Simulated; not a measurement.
# C4H9ClFGaO: single points with varied inputs, part 2 of 2

Gaussian basis; the settings change from run to run. Earlier steps stand in the parts before.

### Step 8. rPW86-PBE/def2-SVP

Options: charge +1, multiplicity 2, coordinates scaled by 1.12, rVV10 dispersion.

File in.yaml:

```yaml
crystal:
  periodic: [false, false, false]
  atoms:
    - {symbol: C, position_ang: [0.480971, -0.796267, -1.379488]}
    - {symbol: C, position_ang: [-0.110536, -0.375622, 0.161954]}
    - {symbol: C, position_ang: [1.160894, 0.110532, 1.186695]}
    - {symbol: C, position_ang: [-0.976908, -1.669740, 0.848898]}
    - {symbol: O, position_ang: [-1.178052, 0.816933, 0.023193]}
    - {symbol: Ga, position_ang: [-0.756964, 2.590670, -0.714682]}
    - {symbol: F, position_ang: [1.035486, 3.053230, -1.348176]}
    - {symbol: Cl, position_ang: [-2.415395, 4.262919, -0.871370]}
    - {symbol: H, position_ang: [1.103591, 0.135417, -1.875871]}
    - {symbol: H, position_ang: [1.239958, -1.753282, -1.310154]}
    - {symbol: H, position_ang: [-0.445609, -1.095163, -2.120250]}
    - {symbol: H, position_ang: [0.718568, 0.456720, 2.273489]}
    - {symbol: H, position_ang: [1.784033, 1.043975, 0.694358]}
    - {symbol: H, position_ang: [1.950227, -0.806267, 1.368832]}
    - {symbol: H, position_ang: [-0.251981, -2.643183, 1.001151]}
    - {symbol: H, position_ang: [-1.429026, -1.344847, 1.937228]}
    - {symbol: H, position_ang: [-1.909232, -1.986025, 0.124214]}
basis:
  gaussian: {orbitals: def2-SVP}
total_charge: 1
magnetization: {spin_polarized: true, initial_magnetization: 1}
hamiltonian: {xc: {name: rPW86-PBE}, dispersion: rvv10}
```

Started as:

```sh
$ dft run in.yaml --threads 2 --pin off --events-out ev --progress --plain --max-ram 32768MiB --backend cpu
```

The log of the run:

```text
Functional definition: rPW86-PBE+rVV10
  name "rPW86-PBE+rVV10"
  cite "Murray, Lee & Langreth, J. Chem. Theory Comput. 5, 2754 (2009) doi:10.1021/ct900365q"
  cite "Perdew, Burke & Ernzerhof, Phys. Rev. Lett. 77, 3865 (1996) doi:10.1103/PhysRevLett.77.3865"
  cite "Vydrov & Van Voorhis, J. Chem. Phys. 133, 244103 (2010) doi:10.1063/1.3521275"
  cite "Sabatini, Gorni & de Gironcoli, Phys. Rev. B 87, 041108(R) (2013) doi:10.1103/PhysRevB.87.041108"
  parent "pbe"
  exchange = rpw86_x
  correlation = pbe_c + rvv10(6.3, 0.0093)
1995 factors; their error is unknown
mean field evaluation 1: about -73938.1748 eV, gradient 8.4e1 eV
mean field evaluation 2: about -73545.1604 eV, gradient 2.6e2 eV
mean field evaluation 4: about -73919.8295 eV, gradient 9.6e1 eV
mean field evaluation 8: about -73967.3855 eV, gradient 2.2e1 eV
mean field evaluation 16: about -73972.4007 eV, gradient 7.7e-2 eV
mean field evaluation 32: about -73972.2882 eV, gradient 9.0e-5 eV
mean field evaluation 64: about -73972.0084 eV, gradient 3.1e0 eV
mean field evaluation 96: about -73971.9387 eV, gradient 8.3e-1 eV
mean field -73972.28816635 eV, -2718.4314498956 hartree, gradient 5.6e-6 eV, S^2 0.753305; 10 other end points of the search recorded, 0 dependent functions left out
reference -73972.28830035 eV, -2718.4314548200 hartree; 49, 48 occupied and 130, 131 virtual orbitals, 1995 factors
Total energy: -73972.28830035 eV, -2718.4314548200 hartree
```

Run time: 3.8 min. Hardware: 2 threads, shared host.

⟨S²⟩ 0.753.

### Step 9. SPW92/STO-3G

Set apart from the defaults: atoms shaken by 0.08 Å, density fitting with def2-universal-jkfit, a grid of angular degree 47.

File in.yaml:

```yaml
crystal:
  periodic: [false, false, false]
  atoms:
    - {symbol: C, position_ang: [0.455288, -0.710278, -1.291383]}
    - {symbol: C, position_ang: [-0.192919, -0.337428, 0.165142]}
    - {symbol: C, position_ang: [1.029785, 0.017170, 1.018621]}
    - {symbol: C, position_ang: [-0.821826, -1.465503, 0.843050]}
    - {symbol: O, position_ang: [-1.021158, 0.745135, 0.050476]}
    - {symbol: Ga, position_ang: [-0.747682, 2.288880, -0.636901]}
    - {symbol: F, position_ang: [1.090793, 2.687520, -1.275394]}
    - {symbol: Cl, position_ang: [-2.237434, 3.688778, -0.784995]}
    - {symbol: H, position_ang: [0.873325, 0.163308, -1.628612]}
    - {symbol: H, position_ang: [1.134657, -1.548765, -1.156793]}
    - {symbol: H, position_ang: [-0.388759, -1.003648, -1.795650]}
    - {symbol: H, position_ang: [0.755407, 0.533478, 2.052732]}
    - {symbol: H, position_ang: [1.674974, 0.932414, 0.770386]}
    - {symbol: H, position_ang: [1.915233, -0.674624, 1.092809]}
    - {symbol: H, position_ang: [-0.348355, -2.444352, 0.784216]}
    - {symbol: H, position_ang: [-1.276033, -1.314073, 1.784858]}
    - {symbol: H, position_ang: [-1.824149, -1.855211, -0.003990]}
basis:
  gaussian: {orbitals: STO-3G, fitting: {mean_field: def2-universal-jkfit}, final_grid: {core_spheres: 20, valence_spheres: 16, degree: 47}}
hamiltonian: {xc: {name: SPW92}}
```

Same command.

The log of the run:

```text
Functional definition: SPW92
  name "SPW92"
  cite "Dirac, Proc. Camb. Phil. Soc. 26, 376 (1930) doi:10.1017/S0305004100016108"
  cite "Slater, Phys. Rev. 81, 385 (1951) doi:10.1103/PhysRev.81.385"
  cite "Perdew & Wang, Phys. Rev. B 45, 13244 (1992) doi:10.1103/PhysRevB.45.13244"
  exchange = slater_x
  correlation = pw_c
1010 factors; integrals over basis functions are off by at most 1.6e-2 eV
mean field evaluation 1: about -71683.0483 eV, gradient 2.9e2 eV
mean field evaluation 2: about -72345.6625 eV, gradient 2.0e2 eV
mean field evaluation 4: about -72505.2947 eV, gradient 2.7e2 eV
mean field evaluation 8: about -72468.1795 eV, gradient 3.9e2 eV
mean field evaluation 16: about -72886.2252 eV, gradient 7.3e-4 eV
mean field evaluation 32: about -72873.1804 eV, gradient 2.5e1 eV
mean field -72886.22524206 eV, -2678.5193735879 hartree, gradient 1.9e-5 eV, S^2 0.000000; 4 other end points of the search recorded, 0 dependent functions left out
reference -72886.22527004 eV, -2678.5193746160 hartree; 49, 49 occupied and 17, 17 virtual orbitals, 1010 factors
Total energy: -72886.22527004 eV, -2678.5193746160 hartree
```

Wall time 8.5 s (2 threads, shared host).

### Step 10. revPBE/def2-TZVPD

Set apart from the defaults: D4 dispersion, the search for lower states set to off.

File in.yaml:

```yaml
crystal:
  periodic: [false, false, false]
  atoms:
    - {symbol: C, position_ang: [0.429438, -0.710953, -1.231686]}
    - {symbol: C, position_ang: [-0.098693, -0.335376, 0.144602]}
    - {symbol: C, position_ang: [1.036513, 0.098690, 1.059549]}
    - {symbol: C, position_ang: [-0.872239, -1.490839, 0.757944]}
    - {symbol: O, position_ang: [-1.051833, 0.729405, 0.020708]}
    - {symbol: Ga, position_ang: [-0.675861, 2.313098, -0.638109]}
    - {symbol: F, position_ang: [0.924541, 2.726098, -1.203729]}
    - {symbol: Cl, position_ang: [-2.156603, 3.806178, -0.778009]}
    - {symbol: H, position_ang: [0.985349, 0.120908, -1.674885]}
    - {symbol: H, position_ang: [1.107105, -1.565431, -1.169780]}
    - {symbol: H, position_ang: [-0.397865, -0.977824, -1.893080]}
    - {symbol: H, position_ang: [0.641579, 0.407785, 2.029901]}
    - {symbol: H, position_ang: [1.592886, 0.932121, 0.619963]}
    - {symbol: H, position_ang: [1.741274, -0.719881, 1.222172]}
    - {symbol: H, position_ang: [-0.224983, -2.359985, 0.893885]}
    - {symbol: H, position_ang: [-1.275916, -1.200756, 1.729668]}
    - {symbol: H, position_ang: [-1.704672, -1.773237, 0.110906]}
basis:
  gaussian: {orbitals: def2-TZVPD}
hamiltonian: {xc: {name: revPBE}, dispersion: d4}
scf: {lower_state_search: off}
output: {forces: true}
```

Started as:

```sh
$ dft run in.yaml --threads 2 --pin off --events-out ev --progress --plain --max-ram 32768MiB --backend cuda --devices 0, --max-vram 18GiB
```

The log of the run:

```text
Functional definition: revPBE
  name "revPBE"
  cite "Zhang & Yang, Phys. Rev. Lett. 80, 890 (1998) doi:10.1103/PhysRevLett.80.890"
  cite "Perdew, Burke & Ernzerhof, Phys. Rev. Lett. 77, 3865 (1996) doi:10.1103/PhysRevLett.77.3865"
  parameter kappa = 1.245
  parameter beta = 0.06672455060314922
  exchange = pbe_x(kappa = kappa, mu = beta*pi^2/3)
  correlation = pbe_c(beta = beta)
these checks for a lower state are left out or cut short: stability, starts, cluster_reference, orbital_swaps, neighbouring_geometries, increment
2192 factors; their error is unknown
mean field evaluation 1: about -73934.6392 eV, gradient 1.1e2 eV
mean field evaluation 2: about -73791.7114 eV, gradient 2.6e2 eV
mean field evaluation 4: about -73957.1711 eV, gradient 2.4e1 eV
mean field evaluation 8: about -73958.0854 eV, gradient 4.0e-1 eV
mean field evaluation 16: about -73958.0044 eV, gradient 1.6e-2 eV
mean field -73958.00435307 eV, -2717.9065294396 hartree, gradient 8.8e-6 eV, S^2 0.000000; 0 other end points of the search recorded, 0 dependent functions left out
the calculation of the forces begins
reference -73958.00444542 eV, -2717.9065328332 hartree; 49, 49 occupied and 360, 360 virtual orbitals, 2192 factors
Total energy: -73959.36803778 eV, -2717.9566439282 hartree
Atom 0 at     0.429438    -0.710953    -1.231686 Å, force     0.070846    -0.041605    -0.143338 eV/Å
Atom 1 at    -0.098693    -0.335376     0.144602 Å, force     0.280719    -0.167773    -0.014273 eV/Å
Atom 2 at     1.036513     0.098690     1.059549 Å, force     0.132204     0.040914     0.089593 eV/Å
Atom 3 at    -0.872239    -1.490839     0.757944 Å, force    -0.100098    -0.118880     0.068626 eV/Å
Atom 4 at    -1.051833     0.729405     0.020708 Å, force    -0.709436    -0.086216     0.217917 eV/Å
Atom 5 at    -0.675861     2.313098    -0.638109 Å, force    -0.208932     0.086650     0.023806 eV/Å
Atom 6 at     0.924541     2.726098    -1.203729 Å, force     0.729020     0.221025    -0.269641 eV/Å
Atom 7 at    -2.156603     3.806178    -0.778009 Å, force    -0.333999     0.320575    -0.025496 eV/Å
Atom 8 at     0.985349     0.120908    -1.674885 Å, force     0.110942     0.161122    -0.092696 eV/Å
Atom 9 at     1.107105    -1.565431    -1.169780 Å, force     0.154539    -0.197264     0.007721 eV/Å
Atom 10 at    -0.397865    -0.977824    -1.893080 Å, force    -0.181378    -0.059756    -0.153366 eV/Å
Atom 11 at     0.641579     0.407785     2.029901 Å, force    -0.082934     0.071542     0.219123 eV/Å
Atom 12 at     1.592886     0.932121     0.619963 Å, force     0.114035     0.164766    -0.082100 eV/Å
Atom 13 at     1.741274    -0.719881     1.222172 Å, force     0.163853    -0.184866     0.043010 eV/Å
Atom 14 at    -0.224983    -2.359985     0.893885 Å, force     0.144800    -0.186834     0.027718 eV/Å
Atom 15 at    -1.275916    -1.200756     1.729668 Å, force    -0.092999     0.053722     0.227296 eV/Å
Atom 16 at    -1.704672    -1.773237     0.110906 Å, force    -0.191182    -0.077122    -0.143900 eV/Å
Dipole moment:     0.096542    -0.450311     0.133273 e Å
Checks for a lower state left out: stability, starts, cluster_reference, orbital_swaps, neighbouring_geometries, increment
```

Run time: 7 s. Hardware: 1 × H100 (card shared with other runs) with 2 threads, shared host.

Largest force 0.808 eV/Å, dipole 2.30 D.

### Step 11. All runs side by side

```
             level  charge  multiplicity               geometry  functions  energy (eV)     time
    MP2/def2-TZVPD       1             2                relaxed        409   -73885.089     64 s
       RPBE/STO-3G       0             1                 shaken         66   -73070.509      7 s
      revPBE/6-31G       1             2                relaxed        114   -73932.055     54 s
         PBE/6-31G       0             3  relaxed, point charge        114   -73922.498  2.5 min
    SPW92/def2-SVP       1             2                relaxed        179   -73740.521     36 s
   MP2/aug-cc-pVTZ       0             1                 shaken        592   -73886.222     13 s
rPW86-PBE/def2-SVP       1             2                 scaled        179   -73972.288  3.8 min
      SPW92/STO-3G       0             1                 shaken         66   -72886.225    8.5 s
 revPBE/def2-TZVPD       0             1                relaxed        409   -73959.368      7 s
```

### Step 12. Summary of results

This closing draws on all 2 parts.

| quantity | value |
| --- | --- |
| runs | 9 |
| quickest | RPBE/STO-3G, 7 s |
| slowest | rPW86-PBE/def2-SVP, 3.8 min |

In words: The runs differ in state or geometry as well as level, so their energies can't be set against each other. rPW86-PBE/def2-SVP took 32 times as long as RPBE/STO-3G. The jobs differ in tasks and options as well as level. At the PBE0-D4/def2-TZVP geometry and in the same state, runs without warnings or point charges leave forces up to 0.81 eV/Å (revPBE/def2-TZVPD), against 46.8 eV/Å where the atoms were moved.

Hardware for the timed runs behind this: 2 threads (processor not recorded), plus one NVIDIA H100 GPU for 3 of the runs. Some GPUs were shared, and the program was a development build.
